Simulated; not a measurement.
# An interface of AlN on GaN, part 2 of 4

The task, for GaN: strain AlN to the base's plane, then build the interface, and read its line-up and energy.

DFT PBE, scalar-relativistic, plane waves, PAW. Earlier steps stand in the parts before.

## Step 5: The interface relaxed

input.yaml reads:

```yaml
crystal:
  lattice:
    - [3.2183708026, 0.0, 0.0]
    - [-1.6091854013, 2.7871908738, 0.0]
    - [0.0, 0.0, 20.4173343411]
  atoms:
    - { symbol: "N", position: [0.6666666667, 0.3333333333, 0.0244889951] }
    - { symbol: Ga, position: [0.3333333333, 0.6666666667, 0.0561446399] }
    - { symbol: "N", position: [0.3333333333, 0.6666666667, 0.1528889196] }
    - { symbol: Ga, position: [0.6666666667, 0.3333333333, 0.1845445644] }
    - { symbol: "N", position: [0.6666666667, 0.3333333333, 0.2812888441] }
    - { symbol: Ga, position: [0.3333333333, 0.6666666667, 0.3129444889] }
    - { symbol: "N", position: [0.3333333333, 0.6666666667, 0.4096887686] }
    - { symbol: Ga, position: [0.6666666667, 0.3333333333, 0.4413444134] }
    - { symbol: "N", position: [0.6666666667, 0.3333333333, 0.5383208339] }
    - { symbol: Al, position: [0.3333333333, 0.6666666667, 0.565062592] }
    - { symbol: "N", position: [0.3333333333, 0.6666666667, 0.6591374948] }
    - { symbol: Al, position: [0.6666666667, 0.3333333333, 0.6858792529] }
    - { symbol: "N", position: [0.6666666667, 0.3333333333, 0.7799541556] }
    - { symbol: Al, position: [0.3333333333, 0.6666666667, 0.8066959137] }
    - { symbol: "N", position: [0.3333333333, 0.6666666667, 0.9007708165] }
    - { symbol: Al, position: [0.6666666667, 0.3333333333, 0.9275125746] }
basis:
  ecutwfc: 420
kpoints:
  mp_grid: { grid: [9, 9, 1] }
hamiltonian:
  xc: pbe
scf:
  occupations: { method: gaussian, width: 0.05 }
output:
  forces: true
  stress: true
  eigenvalues: true
  populations: true
  write_density: true
  write_potential: true
  elf: true
  volumetric_format: npy
relax:
  adjacent_minimum: "off"
  f_tol: 0.02
  max_steps: 70
  cell: { fix: [a, b, gamma, alpha, beta], stress_tol: 0.15 }
```

On the command line:

```
dft run input.yaml --threads 4 --pin off --max-ram 8192MiB --backend cpu --events-out ev --progress --plain --runs-dir out
```

What it wrote:

```text
Warning: RAYON_NUM_THREADS=4 ignored (pool sized by the plan → 4); use --threads N
Engine: dft, aarch64-unknown-linux-gnu
Pseudopotentials: kind: paw
Pseudopotential: N, paw, valence charge 5, recommended cutoff 420 eV (normal), N.paw
Pseudopotential: Ga, paw, valence charge 13, recommended cutoff 420 eV (normal), Ga.paw
Pseudopotential: Al, paw, valence charge 3, recommended cutoff 420 eV (normal), Al.paw
Functional definition: PBE
  parameter kappa = 0.804
  parameter beta = 0.06672455060314922
  exchange = pbe_x(kappa = kappa, mu = beta*pi^2/3)
  correlation = pbe_c(beta = beta)
Crystal: 16 atoms, lattice volume = 183.148 Å³
Basis set: ecut = 420 eV, 3669 PW (Γ), exchange–correlation on 48×48×288 points (8 copies of the dense FFT grid, shifted against one another)
Bands: 68, of which v1, the nominal top of the filled ones, is band 52 counted from 1 (51 counted from 0)
Symmetry: 6 space group operations
Space group: P3m1 (ITA 156), of the structure as read, at distance tolerance 5.7e-5 Å
k-points: 12 of 81 (time reversal used)
Non-local potential: N, projectors of the file, l = 0: 2, l = 1: 2, l = 2: 1
Non-local potential: Ga, projectors of the file, l = 0: 2, l = 1: 2, l = 2: 3, l = 3: 1
Non-local potential: Al, projectors of the file, l = 0: 2, l = 1: 2, l = 2: 1
PAW form: soft (Blöchl's): semilocal exchange-correlation on the pseudo side does not see the compensation charge
PAW one-centre angular grid: N, 110 points (default); XC on 64 Gauss nodes
PAW one-centre angular grid: Ga, 590 points (default); XC on 64 Gauss nodes
PAW one-centre angular grid: Al, 110 points (default); XC on 64 Gauss nodes
Initial density: superposition of atomic densities (neutral atoms: chi_scale 0, normalization atom), corrected by the library's trained network
Initial wavefunctions: pseudopotential atomic-orbital guess
Functional: x = pbe(κ = 0.804, μ = 0.2195149727645171), c = pbe(β = 0.06672455060314922)
SCF iter   1: F=—  HF=-20368.446753 eV  |F-HF|=—  |Δ(HF+E_count)|=         —  Δρ=1.36e-3  dr2=2.28e-2  ethr=1.77e-3  ⟨swp⟩=6.2  Hψ=3282  notcnv=0  defer=16
preconditioner: auto → Resta (q_TF=auto, 2.483 Å⁻¹)  ε∞=4.3  [insulator: Δε(μ)=2.039 eV  Ē_g=15.311 eV  σ=0.050 eV  W_gap=1.00  n_scr=58 (ndim 8)  ℏωp=28.0 eV  f_vac=0.000  D(μ)=0.00/eV (n_scr^D=0)  ε∞_Penn≈4.3]
SCF iter   2: F=—  HF=-20368.445438 eV  |F-HF|=—  |Δ(HF+E_count)|=   1.31e-3  Δρ=8.96e-4  dr2=1.25e-2  ethr=2.19e-5  ⟨swp⟩=1.4  Hψ=1003  notcnv=0  defer=45
SCF iter   3: F=—  HF=-20368.443679 eV  |F-HF|=—  |Δ(HF+E_count)|=   1.76e-3  Δρ=4.37e-4  dr2=1.48e-3  ethr=1.20e-5  ⟨swp⟩=2.2  Hψ=993  notcnv=0  defer=45
SCF iter   4: F=—  HF=-20368.443197 eV  |F-HF|=—  |Δ(HF+E_count)|=   4.82e-4  Δρ=2.19e-4  dr2=9.63e-5  ethr=1.42e-6  ⟨swp⟩=2.0  Hψ=1285  notcnv=0  defer=45
SCF iter   5: F=—  HF=-20368.443222 eV  |F-HF|=—  |Δ(HF+E_count)|=   2.58e-5  Δρ=6.90e-5  dr2=8.01e-6  ethr=9.26e-8  ⟨swp⟩=2.0  Hψ=1351  notcnv=0  defer=96
SCF iter   6: F=—  HF=-20368.443226 eV  |F-HF|=—  |Δ(HF+E_count)|=   3.26e-6  Δρ=2.35e-5  dr2=1.20e-6  ethr=7.71e-9  ⟨swp⟩=2.2  Hψ=1305  notcnv=0  defer=96
SCF iter   7: F=-20368.443226 eV  HF=-20368.443226 eV  |F-HF|=1.12e-8  |Δ(HF+E_count)|=   4.89e-7  Δρ=6.02e-6  dr2=7.03e-8  ethr=9.62e-11  ⟨swp⟩=13.9  Hψ=6434  notcnv=0
SCF 1 converged in 7 iterations: F = -20368.443226 eV  dr2 = 7.03e-8
relax step   1: F+E_penalty+E_count = -20368.44322607 eV  Δ(F+E_penalty+E_count) = +0.000e0 eV  max|allowed force component| = 8.966e-1 eV/Å  Δτ_max = 0.0000 Å  P = -3.969 GPa  Ω = 183.148 Å³  fix = [a, b, alpha, beta, gamma]  reactions: a -5.591, b -5.591 GPa  (7 SCF iters, dr2 threshold 1.00e-7 eV, accepted)
[... 13 lines left out ...]
relax step   2: F+E_penalty+E_count = -20368.47542013 eV  Δ(F+E_penalty+E_count) = -3.219e-2 eV  max|allowed force component| = 4.342e-1 eV/Å  Δτ_max = 0.0327 Å  P = -3.844 GPa  Ω = 183.023 Å³  energy of the carried Pulay correction = +3.750e-4 eV  fix = [a, b, alpha, beta, gamma]  reactions: a -5.539, b -5.539 GPa  (7 SCF iters, dr2 threshold 1.60e-6 eV, accepted)
[... 11 lines left out ...]
relax step   3: F+E_penalty+E_count = -20368.48418655 eV  Δ(F+E_penalty+E_count) = -8.766e-3 eV  max|allowed force component| = 5.349e-2 eV/Å  Δτ_max = 0.0236 Å  P = -3.661 GPa  Ω = 182.856 Å³  energy of the carried Pulay correction = +8.751e-4 eV  fix = [a, b, alpha, beta, gamma]  reactions: a -5.530, b -5.530 GPa  (6 SCF iters, dr2 threshold 1.60e-6 eV, accepted)
[... 10 lines left out ...]
relax step   4: F+E_penalty+E_count = -20368.48395100 eV  Δ(F+E_penalty+E_count) = +2.356e-4 eV  max|allowed force component| = 2.650e-2 eV/Å  Δτ_max = 0.0055 Å  P = -3.795 GPa  Ω = 183.008 Å³  energy of the carried Pulay correction = +4.187e-4 eV  fix = [a, b, alpha, beta, gamma]  reactions: a -5.628, b -5.628 GPa  (6 SCF iters, dr2 threshold 1.79e-7 eV, accepted)
[... 10 lines left out ...]
relax step   5: F+E_penalty+E_count = -20368.48423779 eV  Δ(F+E_penalty+E_count) = -2.868e-4 eV  max|allowed force component| = 1.005e-2 eV/Å  Δτ_max = 0.0021 Å  P = -3.727 GPa  Ω = 182.931 Å³  energy of the carried Pulay correction = +6.516e-4 eV  fix = [a, b, alpha, beta, gamma]  reactions: a -5.598, b -5.598 GPa  (6 SCF iters, dr2 threshold 4.39e-8 eV, accepted)
[... 12 lines left out ...]
relax step   6: F+E_penalty+E_count = -20368.48349190 eV  Δ(F+E_penalty+E_count) = +7.459e-4 eV  max|allowed force component| = 1.009e-2 eV/Å  Δτ_max = 0.0000 Å  P = -3.733 GPa  Ω = 182.931 Å³  fix = [a, b, alpha, beta, gamma]  reactions: a -5.607, b -5.607 GPa  stress off target by 1.57e-2 GPa on what of the cell is left free  SCF on the basis re-selected at this cell (its energy is not comparable with the rows above)  (6 SCF iters)
basis re-selected at this cell: Δ(F+E_penalty+E_count) = +7.459e-4 eV, ΔP = -0.006 GPa vs the last step (what re-selecting the basis moved, of the pressure what is left beyond the Pulay correction that the steps carried, after the strain that the cell walked since its last selection, with what the two solves' SCF thresholds leave and, on support functions, any second-order correction that the steps lacked; it is no measure of the basis error at this ecutwfc). This SCF's stress stands 1.57e-2 GPa from its target on what of the cell is left free (relax.cell.stress_tol is 1.50e-1 GPa) and its largest allowed force component is 1.01e-2 eV/Å (relax.f_tol is 2.00e-2 eV/Å): within both
SCF converged after 6 iterations
Free energy (F): -20368.483492 eV
Harris-Foulkes:  -20368.483492 eV  (|F-HF|=8.00e-11)
Internal energy: -20368.483492 eV  (E = F + TS)
E sigma→0 (E₀):  -20368.483492 eV
Fermi energy:    9.263288 eV
--- Per-component energies (eV) ---
  E_band       = -44.032197
  E_kinetic    = 1611.703960
  E_local      = -21352.792763  (includes V_loc(G=0)·N_el)
  E_nonlocal   = 2116.981121
  E_hartree    = 10192.412579
  E_xc         = -917.918669
  E_vxc        = -962.392005  (∫ρ·V_xc dr)
  E_paw        = -10861.034254  (= ΣΔE_a)
  E_vpaw       = -1842.358117  (= ΣTr[D̂ρ^β])
  E_aug_tail   = 0.000608  (compensation charges beyond the density's cutoff)
  E_ewald      = -1157.836074
  E_smearing   = -0.000000  (= −TS)
  E_closure    = 0.000000  (closes the sum)
  Σ components = -20368.483492   (vs F -20368.483492, Δ=0.00e0)
--- Forces (eV/Å), atoms counted from 1 ---
  atom   1  N     -0.00000000     0.00000000     0.00569268
  atom   2  Ga     0.00000000    -0.00000000    -0.00412192
  atom   3  N      0.00000000    -0.00000000     0.00265190
  atom   4  Ga    -0.00000000     0.00000000    -0.00404730
  atom   5  N     -0.00000000     0.00000000     0.00334940
  atom   6  Ga     0.00000000    -0.00000000    -0.00328913
  atom   7  N      0.00000000    -0.00000000     0.00424056
  atom   8  Ga    -0.00000000     0.00000000    -0.00348915
  atom   9  N     -0.00000000     0.00000000     0.00152144
  atom  10  Al     0.00000000    -0.00000000     0.00062848
  atom  11  N      0.00000000    -0.00000000    -0.00663694
  atom  12  Al    -0.00000000     0.00000000     0.00792279
  atom  13  N     -0.00000000    -0.00000000    -0.01008387
  atom  14  Al     0.00000000    -0.00000000     0.00885130
  atom  15  N     -0.00000000    -0.00000000    -0.00349785
  atom  16  Al    -0.00000000     0.00000000     0.00040887
  max |Σ_I F_I| component: 1.01e-4 eV/Å
--- Stress (GPa, compression-positive) ---
       -5.606778       0.000000       0.000000
        0.000000      -5.606778      -0.000000
        0.000000      -0.000000       0.015722
  P = ⅓ Tr σ = -3.7326 GPa (-37.326 kbar)
--- Band table (eV; the first three rows and the last of 12) ---
  k-point 0: bands = ["-7.5176", "-7.2314", "-7.1161", "-6.8938", "-6.7641", "-6.5404", "-6.0136", "-5.4124", "-5.4124", "-5.4032", "-5.2907", "-5.2907", "-5.2167", "-5.1760", "-5.1760", "-5.1675", "-5.1675", "-5.0448", "-5.0448", "-5.0428", "-5.0428", "-4.9196", "-4.9196", "-4.8934", "-4.8046", "-4.8046", "-4.4565", "-3.9036", "1.5770", "2.5496", "2.7146", "4.4900", "4.5539", "6.6005", "6.6005", "6.6257", "6.6602", "6.8434", "6.8434", "7.0605", "7.0605", "7.3092", "7.3092", "7.3226", "7.3226", "7.6064", "7.6064", "7.8804", "7.8804", "8.0175", "8.1550", "8.1550", "10.3708", "11.5065", "11.8374", "12.2689", "12.4943", "13.0077", "13.4314", "13.5936", "16.6673", "16.7853", "17.0658", "17.4319", "17.8535", "17.9098", "17.9098", "17.9724"]
[... 3 lines left out ...]
--- Relaxed structure (5 steps of the walk, 5 accepted, 1 SCFs on fresh bases) ---
  F+E_penalty+E_count = -20368.48349190 eV   max|allowed force component| = 1.009e-2 eV/Å   (the final SCF, on the basis selected at the relaxed cell)
  cell:  # Å, volume = 182.9308 Å³
    - [3.218370802571298, 1.599771081526456e-98, 1.0149778777840226e-83]
    - [-1.609185401285649, 2.7871908738248568, 1.7628726578035743e-83]
    - [6.4390164933698414e-83, 1.663134456640743e-82, 20.39313361521906]
  atoms:
    - { symbol: N, position: [0.6666666666666666, 0.33333333333333337, 0.023463149981448776] }
    - { symbol: Ga, position: [0.3333333333333333, 0.6666666666666667, 0.055025310788922616] }
    - { symbol: N, position: [0.3333333333333333, 0.6666666666666667, 0.15238620831880445] }
    - { symbol: Ga, position: [0.6666666666666666, 0.33333333333333337, 0.18341920734839928] }
    - { symbol: N, position: [0.6666666666666666, 0.33333333333333337, 0.28082936496027233] }
    - { symbol: Ga, position: [0.3333333333333333, 0.6666666666666667, 0.3118610831025734] }
    - { symbol: N, position: [0.3333333333333333, 0.6666666666666667, 0.4092694790566444] }
    - { symbol: Ga, position: [0.6666666666666666, 0.33333333333333337, 0.44045710010413064] }
    - { symbol: N, position: [0.6666666666666666, 0.33333333333333337, 0.5380895204086403] }
    - { symbol: Al, position: [0.3333333333333333, 0.6666666666666667, 0.5653969404922253] }
    - { symbol: N, position: [0.3333333333333333, 0.6666666666666667, 0.6591355541308187] }
    - { symbol: Al, position: [0.6666666666666666, 0.33333333333333337, 0.686887984732814] }
    - { symbol: N, position: [0.6666666666666666, 0.33333333333333337, 0.7805559601902158] }
    - { symbol: Al, position: [0.3333333333333333, 0.6666666666666667, 0.8082925400290564] }
    - { symbol: N, position: [0.3333333333333333, 0.6666666666666667, 0.9019579352271304] }
    - { symbol: Al, position: [0.6666666666666666, 0.33333333333333337, 0.9296399291279043] }
--- Löwdin populations: 16 sites ---
  site symbol       q [e]
     0      N      5.8047
     1     Ga     12.2382
     2      N      5.7291
     3     Ga     12.2335
     4      N      5.7292
     5     Ga     12.2342
     6      N      5.7307
     7     Ga     12.2505
     8      N      5.9376
     9     Al      1.9179
    10      N      6.0111
    11     Al      1.9258
    12      N      6.0118
    13     Al      1.9248
    14      N      6.0107
    15     Al      1.9114
  spilling = 0.003834 (of n_electrons = 104.000000)
```

It took 25 s on 4 threads of Arm Neoverse V2, shared host; peak memory 0.63 GiB.

Relaxation path:

| step | E - E(step 1) (eV/cell) | largest force component (eV/Å) | pressure (GPa) | volume (Å³) |
| --- | --- | --- | --- | --- |
| 1 | 0.0000 | 0.8966 | -3.97 | 183.15 |
| 2 | -0.0322 | 0.4342 | -3.84 | 183.02 |
| 3 | -0.0410 | 0.0535 | -3.66 | 182.86 |
| 4 | -0.0407 | 0.0265 | -3.79 | 183.01 |
| 5 | -0.0410 | 0.0100 | -3.73 | 182.93 |
| 6 | -0.0403 | 0.0101 | -3.73 | 182.93 |

Step 1 is the start. Step 6 repeats the geometry before it on a plane-wave basis chosen anew for that cell, so its energy need not be comparable with the rows above.

|  | before | after | change |
| --- | --- | --- | --- |
| a (Å) | 3.218 | 3.218 | 0.0 % |
| b (Å) | 3.218 | 3.218 | 0.0 % |
| c (Å) | 20.417 | 20.393 | -0.1 % |
| volume (Å³/atom) | 11.45 | 11.43 | -0.1 % |
| shortest distance (Å) | 1.921 | 1.910 | -0.6 % |
| space group (0.01 Å) | P3m1 | P3m1 | same |

The run keeps the 6 symmetry operations of the start, so it could not have lowered the symmetry.

Plane-averaged electrostatic potential energy of an electron across the stack, counted from the valence-band top:

z (Å), V (eV) and a bar:
```
     0.00      -0.43 ########################
     0.28      -6.18 ###########
     0.85      -9.19 ####
     1.13      -6.38 ##########
     1.70      -2.62 ###################
     1.98       0.69 ##########################
     2.55       0.72 ##########################
     2.83      -4.70 ##############
     3.40     -10.03 ##
     3.68      -7.24 ########
     3.97      -5.36 ############
     4.53      -0.24 ########################
     4.82       2.12 ##############################
     5.38      -3.30 #################
     5.66      -8.98 ####
     6.23      -8.09 ######
     6.51      -5.81 ###########
     7.08      -1.21 ######################
     7.36       1.67 #############################
     7.93      -1.96 ####################
     8.21      -7.88 #######
     8.50     -10.73 
     9.06      -6.33 ##########
     9.35      -4.83 ##############
     9.91       0.89 ###########################
    10.20       1.82 #############################
    10.76      -7.13 ########
    11.05     -10.36 #
    11.61      -4.99 #############
    11.90      -3.74 ################
    12.18      -1.88 ####################
    12.75       1.38 ############################
    13.03      -2.59 ###################
    13.60     -10.11 #
    13.88      -7.15 ########
    14.45      -3.29 #################
    14.73      -1.01 ######################
    15.29       0.93 ###########################
    15.58      -4.00 ################
    16.14      -9.48 ###
    16.43      -6.08 ###########
    16.71      -3.87 ################
    17.28      -0.09 #########################
    17.56       1.86 #############################
    18.13      -5.48 ############
    18.41      -9.78 ##
    18.98      -5.10 #############
    19.26      -3.51 #################
    19.83       0.86 ###########################
    20.11       2.26 ##############################
```

Per atom:

| atom | Löwdin electrons |
| --- | --- |
| N1 | 5.80 |
| Ga2 | 12.24 |
| N3 | 5.73 |
| Ga4 | 12.23 |
| N5 | 5.73 |
| Ga6 | 12.23 |
| N7 | 5.73 |
| Ga8 | 12.25 |
| N9 | 5.94 |
| Al10 | 1.92 |
| N11 | 6.01 |
| Al12 | 1.93 |
| N13 | 6.01 |
| Al14 | 1.92 |
| N15 | 6.01 |
| Al16 | 1.91 |

The Löwdin counts miss 0.40 of the 104 electrons, which the atomic orbitals do not span, so they are no charges.

Density in a lattice plane of the grid's cell (edges 3.22 and 20.39 Å, at 0.333 of the third edge), which holds N and Ga and Al.

Ten even steps from '0' (0.07 e/Å³) to '9' (28.48 e/Å³):
```
000000
000000
000000
000000
000000
000000
000000
000000
000010
000000
000190
000000
000000
000000
000000
000050
000000
000000
000000
000000
```
Columns run along the first of these edges and rows up along the second, over one cell in 6 and 20 even steps from the bottom left corner. Atoms in the plane (fractional): N at (0.67, 0.02), Ga at (0.67, 0.18), N at (0.67, 0.28), Ga at (0.67, 0.44), N at (0.67, 0.54), Al at (0.67, 0.69), N at (0.67, 0.78), Al at (0.67, 0.93).

ELF in the same plane.

Ten even steps from '0' (0.01) to '9' (0.85):
```
232000
887303
131111
818979
404999
454000
777303
121222
828939
303797
242101
575222
121111
424969
303898
222101
575222
121000
323999
414999
```
Columns run along the first of these edges and rows up along the second, over one cell in 6 and 20 even steps from the bottom left corner. Atoms in the plane (fractional): N at (0.67, 0.02), Ga at (0.67, 0.18), N at (0.67, 0.28), Ga at (0.67, 0.44), N at (0.67, 0.54), Al at (0.67, 0.69), N at (0.67, 0.78), Al at (0.67, 0.93).

Both are smooth fields of the valence electrons: close to the nuclei they are not physical.

Outside the cores ELF peaks at 0.90 on the N–Al line, 0.9 Å from N; 0.86 on the N–Ga line, 0.7 Å from N; 0.81 in the shell around N, 0.6 Å from N.

(Continued in part 3 of 4.)
